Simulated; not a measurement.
# C6H16F2N2Sn: single points with varied inputs

Aim: run C6H16F2N2Sn under a spread of inputs, and see what each costs and gives.

Method: the settings change from run to run; program: unnamed code, Gaussian basis.

### 1 The relaxed structure

The geometry comes from an earlier relaxation with PBE0-D4 in a triple-zeta def2 set; it is a stationary point, not always the lowest conformer. Sn takes a core potential in def2 sets; no spin-orbit term is included.

SMILES `CC(C)[NH][Sn]([F])([F])[NH]C(C)C`, 27 atoms, charge 0, spin multiplicity 1.

Atoms are counted from 1 here; the program's logs count them from 0.

Bond lengths: C1–C2 1.517 Å, C1–H12 1.092 Å, C1–H13 1.096 Å, C1–H14 1.093 Å, C2–C3 1.519 Å, C2–N4 1.460 Å, C2–H15 1.102 Å, C3–H16 1.093 Å, C3–H17 1.093 Å, C3–H18 1.093 Å, N4–Sn5 1.984 Å, N4–H19 1.011 Å, Sn5–F6 1.920 Å, Sn5–F7 1.911 Å, Sn5–N8 1.996 Å, N8–C9 1.462 Å, N8–H20 1.013 Å, C9–C10 1.517 Å and more. Angles: C2–C1–H12 110.7°, C2–C1–H13 111.6°, C2–C1–H14 110.3°, H12–C1–H13 107.0°, H12–C1–H14 108.6°, H13–C1–H14 108.6°, C1–C2–C3 111.4°, C1–C2–N4 109.6°, C1–C2–H15 108.0°, C3–C2–N4 108.7°, C3–C2–H15 107.9°, N4–C2–H15 111.3°, C2–C3–H16 110.2°, C2–C3–H17 111.1°, C2–C3–H18 110.7°, H16–C3–H17 108.2°, H16–C3–H18 108.8°, H17–C3–H18 107.8° and more.

### 2 PBE0-DH/def2-SVPD

Set apart from the defaults: unrestricted orbitals, high accuracy, the search for lower states set to light.

File in.yaml:

```yaml
crystal:
  periodic: [false, false, false]
  atoms:
    - {symbol: C, position_ang: [-0.969306, -2.152918, -0.371725]}
    - {symbol: C, position_ang: [-1.766440, -1.137888, 0.425319]}
    - {symbol: C, position_ang: [-3.111343, -1.701544, 0.851593]}
    - {symbol: N, position_ang: [-1.994130, 0.053346, -0.387137]}
    - {symbol: Sn, position_ang: [-0.572499, 0.915549, -1.469036]}
    - {symbol: F, position_ang: [-1.115835, 2.757074, -1.503041]}
    - {symbol: F, position_ang: [-0.696572, 0.330113, -3.283987]}
    - {symbol: N, position_ang: [1.374264, 0.671565, -1.101848]}
    - {symbol: C, position_ang: [2.061492, 1.438898, -0.064734]}
    - {symbol: C, position_ang: [1.226539, 1.449089, 1.201429]}
    - {symbol: C, position_ang: [3.426254, 0.817864, 0.181089]}
    - {symbol: H, position_ang: [-0.819094, -3.065721, 0.207791]}
    - {symbol: H, position_ang: [0.024629, -1.770670, -0.630878]}
    - {symbol: H, position_ang: [-1.496197, -2.409130, -1.294616]}
    - {symbol: H, position_ang: [-1.195972, -0.897854, 1.336832]}
    - {symbol: H, position_ang: [-3.695954, -1.987119, -0.026107]}
    - {symbol: H, position_ang: [-3.685407, -0.963552, 1.418364]}
    - {symbol: H, position_ang: [-2.977498, -2.580146, 1.487248]}
    - {symbol: H, position_ang: [-2.593723, 0.731915, 0.063471]}
    - {symbol: H, position_ang: [1.902369, 0.639762, -1.965529]}
    - {symbol: H, position_ang: [2.212014, 2.483107, -0.376479]}
    - {symbol: H, position_ang: [0.267921, 1.959606, 1.050869]}
    - {symbol: H, position_ang: [1.029746, 0.427356, 1.538487]}
    - {symbol: H, position_ang: [1.743741, 1.981751, 2.001230]}
    - {symbol: H, position_ang: [4.020406, 0.802748, -0.736227]}
    - {symbol: H, position_ang: [3.982089, 1.387924, 0.929491]}
    - {symbol: H, position_ang: [3.316803, -0.211424, 0.531633]}
basis:
  gaussian: {orbitals: def2-SVPD}
magnetization: {spin_polarized: true, initial_magnetization: 0}
hamiltonian: {xc: {name: PBE0-DH}}
accuracy: high
scf: {lower_state_search: light}
```

Launch:

```console
> dft run in.yaml --threads 11 --pin off --events-out ev --progress --plain --max-ram 120832MiB --backend cuda --devices 0, --max-vram 75GiB
```

The program printed:

```text
Functional definition: PBE0-DH
  name "PBE0-DH"
  cite "Brémond & Adamo, J. Chem. Phys. 135, 024106 (2011) doi:10.1063/1.3604569"
  cite "Perdew, Burke & Ernzerhof, Phys. Rev. Lett. 77, 3865 (1996) doi:10.1103/PhysRevLett.77.3865"
  parameter a = 1/2
  parameter c = 1/8
  exchange = (1 - a)*pbe_x + a*exact_x
  correlation = (1 - c)*pbe_c + c*(mp2_os + mp2_ss)
7650 factors; integrals over basis functions are off by at most 1.4e-8 eV
mean field evaluation 1: about -20680.0498 eV, gradient 5.6e1 eV
mean field evaluation 2: about -20680.1746 eV, gradient 5.6e1 eV
mean field evaluation 4: about -20693.1927 eV, gradient 5.4e0 eV
mean field evaluation 8: about -20693.3141 eV, gradient 3.8e-1 eV
mean field evaluation 16: about -20693.3147 eV, gradient 1.3e-4 eV
mean field -20693.31471672 eV, -760.4652894068 hartree, gradient 5.7e-8 eV, S^2 0.000000; 0 other end points of the search recorded, 0 dependent functions left out
14 core orbitals not correlated: weight in the atoms' cores, before any rotation towards them, 1.000 or more for the frozen orbitals, at most 0.000 for the correlated occupied ones
reference -20693.31472030 eV, -760.4652895385 hartree; 39, 39 occupied and 313, 313 virtual orbitals, 7650 factors
second order -60.45132167 eV of doubles, -0.00000000 eV of singles
Total energy: -20700.87113551 eV, -760.7429826755 hartree
```

Run time: 7.5 s. Hardware: 1 × H100 with 11 threads of AMD EPYC 7R13, shared host; peak host memory 5.2 GiB.

⟨S²⟩ 0.000.

### 3 PBE0-DH/def2-SVP

in.yaml: that of step 2 with these lines changed.

```diff
@@ -31,6 +31,4 @@
 basis:
-  gaussian: {orbitals: def2-SVPD}
-magnetization: {spin_polarized: true, initial_magnetization: 0}
+  gaussian: {orbitals: def2-SVP}
 hamiltonian: {xc: {name: PBE0-DH}}
-accuracy: high
-scf: {lower_state_search: light}
+output: {forces: true}
```

Launch:

```console
> dft run in.yaml --threads 11 --pin off --events-out ev --progress --plain --max-ram 120832MiB --backend cpu
```

The program printed, cut to the lines that bear on the results:

```text
Functional definition: PBE0-DH
  name "PBE0-DH"
  cite "Brémond & Adamo, J. Chem. Phys. 135, 024106 (2011) doi:10.1063/1.3604569"
  cite "Perdew, Burke & Ernzerhof, Phys. Rev. Lett. 77, 3865 (1996) doi:10.1103/PhysRevLett.77.3865"
[...]
2583 factors; integrals over basis functions are off by at most 1.5e-3 eV
[...]
mean field -20692.08600898 eV, -760.4201352303 hartree, gradient 5.8e-6 eV, S^2 0.000000; 0 other end points of the search recorded, 0 dependent functions left out
14 core orbitals not correlated: weight in the atoms' cores, before any rotation towards them, 1.000 or more for the frozen orbitals, at most 0.000 for the correlated occupied ones
reference -20692.08603802 eV, -760.4201362976 hartree; 39, 39 occupied and 193, 193 virtual orbitals, 2583 factors
second order -56.87012334 eV of doubles, -0.00000000 eV of singles
[...]
Atom 17 at    -2.977498    -2.580146     1.487248 Å, force     0.002725    -0.120506     0.092964 eV/Å
Atom 18 at    -2.593723     0.731915     0.063471 Å, force    -0.093777     0.075924     0.016137 eV/Å
Atom 19 at     1.902369     0.639762    -1.965529 Å, force     0.044636    -0.047688    -0.092935 eV/Å
Atom 20 at     2.212014     2.483107    -0.376479 Å, force     0.022368     0.140459    -0.035960 eV/Å
Atom 21 at     0.267921     1.959606     1.050869 Å, force    -0.118063     0.065424    -0.037155 eV/Å
Atom 22 at     1.029746     0.427356     1.538487 Å, force    -0.019484    -0.135329     0.039238 eV/Å
Atom 23 at     1.743741     1.981751     2.001230 Å, force     0.063032     0.081579     0.125666 eV/Å
Atom 24 at     4.020406     0.802748    -0.736227 Å, force     0.082080    -0.001335    -0.124719 eV/Å
Atom 25 at     3.982089     1.387924     0.929491 Å, force     0.092040     0.072482     0.098374 eV/Å
Atom 26 at     3.316803    -0.211424     0.531633 Å, force    -0.021696    -0.136212     0.037679 eV/Å
Dipole moment:     0.370277    -0.258165     0.783107 e Å
```

Wall time 12 s (11 threads of AMD EPYC 7R13, shared host); peak memory 1.3 GiB.

Largest force 0.339 eV/Å, dipole 4.34 D.

### 4 LC-wPBE/def2-TZVPP

Options: unrestricted orbitals.

in.yaml: that of step 3 with these lines changed.

```diff
@@ -31,4 +31,4 @@
 basis:
-  gaussian: {orbitals: def2-SVP}
-hamiltonian: {xc: {name: PBE0-DH}}
-output: {forces: true}
+  gaussian: {orbitals: def2-TZVPP}
+magnetization: {spin_polarized: true, initial_magnetization: 0}
+hamiltonian: {xc: {name: LC-wPBE}}
```

Launch:

```console
> dft run in.yaml --threads 11 --pin off --events-out ev --progress --plain --max-ram 120832MiB --backend cuda --devices 0, --max-vram 75GiB
```

The program printed, cut to the lines that bear on the results:

```text
Functional definition: LC-wPBE
  name "LC-wPBE"
  cite "Vydrov & Scuseria, J. Chem. Phys. 125, 234109 (2006) doi:10.1063/1.2409292"
  cite "Heyd & Scuseria, J. Chem. Phys. 120, 7274 (2004) doi:10.1063/1.1668634"
  cite "Ernzerhof & Perdew, J. Chem. Phys. 109, 3313 (1998) doi:10.1063/1.476928"
  cite "Perdew, Burke & Ernzerhof, Phys. Rev. Lett. 77, 3865 (1996) doi:10.1103/PhysRevLett.77.3865"
  parent pbe
[...]
3034 factors; their error is unknown
972 factors; integrals over basis functions are off by at most 1.8e-5 eV
[...]
mean field -20729.70753538 eV, -761.8027008246 hartree, gradient 6.4e-5 eV, S^2 0.000000; 0 other end points of the search recorded, 0 dependent functions left out
reference -20729.70753539 eV, -761.8027008251 hartree; 53, 53 occupied and 531, 531 virtual orbitals, 3034 factors
Total energy: -20729.70753539 eV, -761.8027008251 hartree
```

Wall time 3.1 s (1 × H100 with 11 threads of AMD EPYC 7R13, shared host); peak host memory 1.4 GiB.

⟨S²⟩ 0.000.

### 5 B2GP-PLYP/def2-SVPD

This run has atoms shaken by 0.08 Å.

File in.yaml:

```yaml
crystal:
  periodic: [false, false, false]
  atoms:
    - {symbol: C, position_ang: [-0.922908, -2.202684, -0.394154]}
    - {symbol: C, position_ang: [-1.635303, -1.103484, 0.428824]}
    - {symbol: C, position_ang: [-3.187083, -1.626694, 0.850872]}
    - {symbol: N, position_ang: [-2.060013, 0.060766, -0.297889]}
    - {symbol: Sn, position_ang: [-0.559811, 1.030782, -1.588645]}
    - {symbol: F, position_ang: [-1.133224, 2.636431, -1.428250]}
    - {symbol: F, position_ang: [-0.610227, 0.360793, -3.328253]}
    - {symbol: N, position_ang: [1.366997, 0.713680, -1.035182]}
    - {symbol: C, position_ang: [1.880888, 1.494927, -0.027583]}
    - {symbol: C, position_ang: [1.176501, 1.437145, 1.192042]}
    - {symbol: C, position_ang: [3.519546, 0.664340, 0.056665]}
    - {symbol: H, position_ang: [-0.821284, -3.014908, 0.238273]}
    - {symbol: H, position_ang: [-0.055241, -1.809648, -0.608164]}
    - {symbol: H, position_ang: [-1.539887, -2.248989, -1.217526]}
    - {symbol: H, position_ang: [-1.209842, -0.787471, 1.283306]}
    - {symbol: H, position_ang: [-3.683289, -1.985214, 0.038153]}
    - {symbol: H, position_ang: [-3.639162, -1.106050, 1.415100]}
    - {symbol: H, position_ang: [-3.063506, -2.627954, 1.556784]}
    - {symbol: H, position_ang: [-2.487683, 0.894083, 0.112449]}
    - {symbol: H, position_ang: [1.949038, 0.627606, -1.888831]}
    - {symbol: H, position_ang: [2.262830, 2.460919, -0.456393]}
    - {symbol: H, position_ang: [0.380920, 1.959486, 1.069133]}
    - {symbol: H, position_ang: [0.992283, 0.273528, 1.383734]}
    - {symbol: H, position_ang: [1.576738, 1.943046, 1.933531]}
    - {symbol: H, position_ang: [4.054080, 0.746179, -0.620227]}
    - {symbol: H, position_ang: [3.896222, 1.407526, 0.959947]}
    - {symbol: H, position_ang: [3.236501, -0.184274, 0.500572]}
basis:
  gaussian: {orbitals: def2-SVPD}
hamiltonian: {xc: {name: B2GP-PLYP}}
output: {forces: true}
```

Same command.

The program printed, cut to the lines that bear on the results:

```text
Functional definition: B2GP-PLYP
  name "B2GP-PLYP"
  cite "Karton, Tarnopolsky, Lamère, Schatz & Martin, J. Phys. Chem. A 112, 12868 (2008) doi:10.1021/jp801805p"
  cite "Becke, Phys. Rev. A 38, 3098 (1988) doi:10.1103/PhysRevA.38.3098"
  cite "Lee, Yang & Parr, Phys. Rev. B 37, 785 (1988) doi:10.1103/PhysRevB.37.785"
[...]
3732 factors; integrals over basis functions are off by at most 1.0e-3 eV
[...]
mean field -20664.35577976 eV, -759.4010681026 hartree, gradient 1.8e-6 eV, S^2 0.000000; 0 other end points of the search recorded, 0 dependent functions left out
14 core orbitals not correlated: weight in the atoms' cores, before any rotation towards them, 1.000 or more for the frozen orbitals, at most 0.000 for the correlated occupied ones
reference -20664.35598482 eV, -759.4010756387 hartree; 39, 39 occupied and 313, 313 virtual orbitals, 3732 factors
[...]
Atom 17 at    -3.063506    -2.627954     1.556784 Å, force    -0.080224     2.009799    -1.606533 eV/Å
Atom 18 at    -2.487683     0.894083     0.112449 Å, force     0.053868    -0.861784     0.750216 eV/Å
Atom 19 at     1.949038     0.627606    -1.888831 Å, force    -0.394393     0.130510     0.939705 eV/Å
Atom 20 at     2.262830     2.460919    -0.456393 Å, force    -0.826864     0.071481     1.089613 eV/Å
Atom 21 at     0.380920     1.959486     1.069133 Å, force    -6.671494     2.971111    -0.906147 eV/Å
Atom 22 at     0.992283     0.273528     1.383734 Å, force     0.060324     2.667156     0.170863 eV/Å
Atom 23 at     1.576738     1.943046     1.933531 Å, force     2.938467     1.986453     4.213234 eV/Å
Atom 24 at     4.054080     0.746179    -0.620227 Å, force     9.129131     1.106432   -12.649910 eV/Å
Atom 25 at     3.896222     1.407526     0.959947 Å, force    -0.147311    -2.091750    -2.095711 eV/Å
Atom 26 at     3.236501    -0.184274     0.500572 Å, force    -0.590615    -3.965682     1.254489 eV/Å
Dipole moment:     0.368456     0.150243     0.455272 e Å
```

Wall time 4.4 s (1 × H100 with 11 threads of AMD EPYC 7R13, shared host); peak host memory 3.4 GiB.

Largest force 19.590 eV/Å, dipole 2.90 D.

### 6 wPBEh/x2c-TZVPPall

Set apart from the defaults: the search for lower states set to full.

File in.yaml:

```yaml
crystal:
  periodic: [false, false, false]
  atoms:
    - {symbol: C, position_ang: [-0.969306, -2.152918, -0.371725]}
    - {symbol: C, position_ang: [-1.766440, -1.137888, 0.425319]}
    - {symbol: C, position_ang: [-3.111343, -1.701544, 0.851593]}
    - {symbol: N, position_ang: [-1.994130, 0.053346, -0.387137]}
    - {symbol: Sn, position_ang: [-0.572499, 0.915549, -1.469036]}
    - {symbol: F, position_ang: [-1.115835, 2.757074, -1.503041]}
    - {symbol: F, position_ang: [-0.696572, 0.330113, -3.283987]}
    - {symbol: N, position_ang: [1.374264, 0.671565, -1.101848]}
    - {symbol: C, position_ang: [2.061492, 1.438898, -0.064734]}
    - {symbol: C, position_ang: [1.226539, 1.449089, 1.201429]}
    - {symbol: C, position_ang: [3.426254, 0.817864, 0.181089]}
    - {symbol: H, position_ang: [-0.819094, -3.065721, 0.207791]}
    - {symbol: H, position_ang: [0.024629, -1.770670, -0.630878]}
    - {symbol: H, position_ang: [-1.496197, -2.409130, -1.294616]}
    - {symbol: H, position_ang: [-1.195972, -0.897854, 1.336832]}
    - {symbol: H, position_ang: [-3.695954, -1.987119, -0.026107]}
    - {symbol: H, position_ang: [-3.685407, -0.963552, 1.418364]}
    - {symbol: H, position_ang: [-2.977498, -2.580146, 1.487248]}
    - {symbol: H, position_ang: [-2.593723, 0.731915, 0.063471]}
    - {symbol: H, position_ang: [1.902369, 0.639762, -1.965529]}
    - {symbol: H, position_ang: [2.212014, 2.483107, -0.376479]}
    - {symbol: H, position_ang: [0.267921, 1.959606, 1.050869]}
    - {symbol: H, position_ang: [1.029746, 0.427356, 1.538487]}
    - {symbol: H, position_ang: [1.743741, 1.981751, 2.001230]}
    - {symbol: H, position_ang: [4.020406, 0.802748, -0.736227]}
    - {symbol: H, position_ang: [3.982089, 1.387924, 0.929491]}
    - {symbol: H, position_ang: [3.316803, -0.211424, 0.531633]}
basis:
  gaussian: {orbitals: x2c-TZVPPall}
hamiltonian: {xc: {name: wPBEh}}
scf: {lower_state_search: full}
output: {forces: true}
```

Same command.

The program printed, cut to the lines that bear on the results:

```text
Functional definition: wPBEh
  name "wPBEh"
  cite "Heyd, Scuseria & Ernzerhof, J. Chem. Phys. 118, 8207 (2003) doi:10.1063/1.1564060"
  cite "Krukau, Vydrov, Izmaylov & Scuseria, J. Chem. Phys. 125, 224106 (2006) doi:10.1063/1.2404663"
  cite "Heyd & Scuseria, J. Chem. Phys. 120, 7274 (2004) doi:10.1063/1.1668634"
  cite "Ernzerhof & Perdew, J. Chem. Phys. 109, 3313 (1998) doi:10.1063/1.476928"
  cite "Perdew, Burke & Ernzerhof, Phys. Rev. Lett. 77, 3865 (1996) doi:10.1103/PhysRevLett.77.3865"
  parent pbe
[...]
3314 factors; their error is unknown
190 factors; integrals over basis functions are off by at most 2.3e-7 eV
[...]
mean field -182963.37601709 eV, -6723.7800515976 hartree, gradient 1.6e-5 eV, S^2 0.000000; 0 other end points of the search recorded, 0 dependent functions left out
[...]
Atom 17 at    -2.977498    -2.580146     1.487248 Å, force    -0.009011     0.024423    -0.018130 eV/Å
Atom 18 at    -2.593723     0.731915     0.063471 Å, force     0.025915    -0.030234    -0.026383 eV/Å
Atom 19 at     1.902369     0.639762    -1.965529 Å, force    -0.026260    -0.000475     0.038352 eV/Å
Atom 20 at     2.212014     2.483107    -0.376479 Å, force    -0.000778    -0.036363     0.013033 eV/Å
Atom 21 at     0.267921     1.959606     1.050869 Å, force     0.026295    -0.013834     0.004832 eV/Å
Atom 22 at     1.029746     0.427356     1.538487 Å, force     0.011478     0.035380    -0.004231 eV/Å
Atom 23 at     1.743741     1.981751     2.001230 Å, force    -0.016144    -0.015507    -0.018584 eV/Å
Atom 24 at     4.020406     0.802748    -0.736227 Å, force    -0.014554    -0.002360     0.029439 eV/Å
Atom 25 at     3.982089     1.387924     0.929491 Å, force    -0.012045    -0.019405    -0.021388 eV/Å
Atom 26 at     3.316803    -0.211424     0.531633 Å, force     0.009618     0.032200    -0.009642 eV/Å
Dipole moment:     0.363042    -0.281560     0.779215 e Å
```

It took 3.8 s on 1 × H100 with 11 threads of AMD EPYC 7R13, shared host; peak host memory 1.6 GiB.

Largest force 0.164 eV/Å, dipole 4.34 D.

### 7 wB97X/def2-TZVP

in.yaml: that of step 6 with these lines changed.

```diff
@@ -31,5 +31,4 @@
 basis:
-  gaussian: {orbitals: x2c-TZVPPall}
-hamiltonian: {xc: {name: wPBEh}}
-scf: {lower_state_search: full}
+  gaussian: {orbitals: def2-TZVP}
+hamiltonian: {xc: {name: wB97X}}
 output: {forces: true}
```

Launched as before.

The program printed, cut to the lines that bear on the results:

```text
Functional definition: wB97X
  name "wB97X"
  cite "Chai & Head-Gordon, J. Chem. Phys. 128, 084106 (2008) doi:10.1063/1.2834918"
  cite "Becke, J. Chem. Phys. 107, 8554 (1997) doi:10.1063/1.475007"
[...]
  # The coefficients of nought are those of the uniform gas.
[...]
      + exact_x_lr(omega)
[...]
      + integral(e_c_pw_opposite_spin*poly(b97_u_opposite, 1, cos1, cos2, cos3, cos4))
2838 factors; their error is unknown
764 factors; integrals over basis functions are off by at most 7.9e-6 eV
[...]
mean field -20734.80062691 eV, -761.9898684862 hartree, gradient 3.6e-5 eV, S^2 0.000000; 0 other end points of the search recorded, 0 dependent functions left out
[...]
reference -20734.80056812 eV, -761.9898663259 hartree; 53, 53 occupied and 403, 403 virtual orbitals, 2838 factors
Total energy: -20734.80056812 eV, -761.9898663259 hartree
[...]
Atom 17 at    -2.977498    -2.580146     1.487248 Å, force    -0.010100     0.014015    -0.012517 eV/Å
Atom 18 at    -2.593723     0.731915     0.063471 Å, force     0.001666    -0.049251    -0.032274 eV/Å
Atom 19 at     1.902369     0.639762    -1.965529 Å, force    -0.015032    -0.020322     0.052850 eV/Å
Atom 20 at     2.212014     2.483107    -0.376479 Å, force    -0.014190    -0.044303    -0.001769 eV/Å
Atom 21 at     0.267921     1.959606     1.050869 Å, force     0.014005    -0.000667     0.014107 eV/Å
Atom 22 at     1.029746     0.427356     1.538487 Å, force     0.000906    -0.007000    -0.001645 eV/Å
Atom 23 at     1.743741     1.981751     2.001230 Å, force    -0.012860    -0.012544    -0.011298 eV/Å
Atom 24 at     4.020406     0.802748    -0.736227 Å, force    -0.014898    -0.000618     0.019334 eV/Å
Atom 25 at     3.982089     1.387924     0.929491 Å, force    -0.005030    -0.015960    -0.013138 eV/Å
Atom 26 at     3.316803    -0.211424     0.531633 Å, force    -0.003246     0.016474    -0.003821 eV/Å
Dipole moment:     0.370032    -0.263614     0.783413 e Å
```

Run time: 3.1 s. Hardware: 1 × H100 with 11 threads of AMD EPYC 7R13, shared host; peak host memory 1.3 GiB.

Largest force 0.235 eV/Å, dipole 4.35 D.

### 8 SPW92/STO-3G

This run has the search for lower states set to light.

in.yaml: that of step 7 with these lines changed.

```diff
@@ -31,4 +31,4 @@
 basis:
-  gaussian: {orbitals: def2-TZVP}
-hamiltonian: {xc: {name: wB97X}}
-output: {forces: true}
+  gaussian: {orbitals: STO-3G}
+hamiltonian: {xc: {name: SPW92}}
+scf: {lower_state_search: light}
```

Launch:

```console
> dft run in.yaml --threads 11 --pin off --events-out ev --progress --plain --max-ram 120832MiB --backend cpu
```

The program printed:

```text
Functional definition: SPW92
  name "SPW92"
  cite "Dirac, Proc. Camb. Phil. Soc. 26, 376 (1930) doi:10.1017/S0305004100016108"
  cite "Slater, Phys. Rev. 81, 385 (1951) doi:10.1103/PhysRev.81.385"
  cite "Perdew & Wang, Phys. Rev. B 45, 13244 (1992) doi:10.1103/PhysRevB.45.13244"
  exchange = slater_x
  correlation = pw_c
1325 factors; integrals over basis functions are off by at most 4.4e-5 eV
mean field evaluation 1: about -176745.7417 eV, gradient 3.2e1 eV
mean field evaluation 2: about -176743.0432 eV, gradient 4.3e1 eV
mean field evaluation 4: about -176749.2954 eV, gradient 2.8e0 eV
mean field evaluation 8: about -176749.0078 eV, gradient 2.0e-1 eV
mean field evaluation 16: about -176749.0080 eV, gradient 4.0e-5 eV
mean field -176749.00797850 eV, -6495.4062384294 hartree, gradient 4.4e-5 eV, S^2 0.000000; 0 other end points of the search recorded, 0 dependent functions left out
reference -176749.00801326 eV, -6495.4062397067 hartree; 67, 67 occupied and 26, 26 virtual orbitals, 1325 factors
Total energy: -176749.00801326 eV, -6495.4062397067 hartree
```

Wall time 0.6 s (11 threads of AMD EPYC 7R13, shared host).

[end of part 1 of 2]
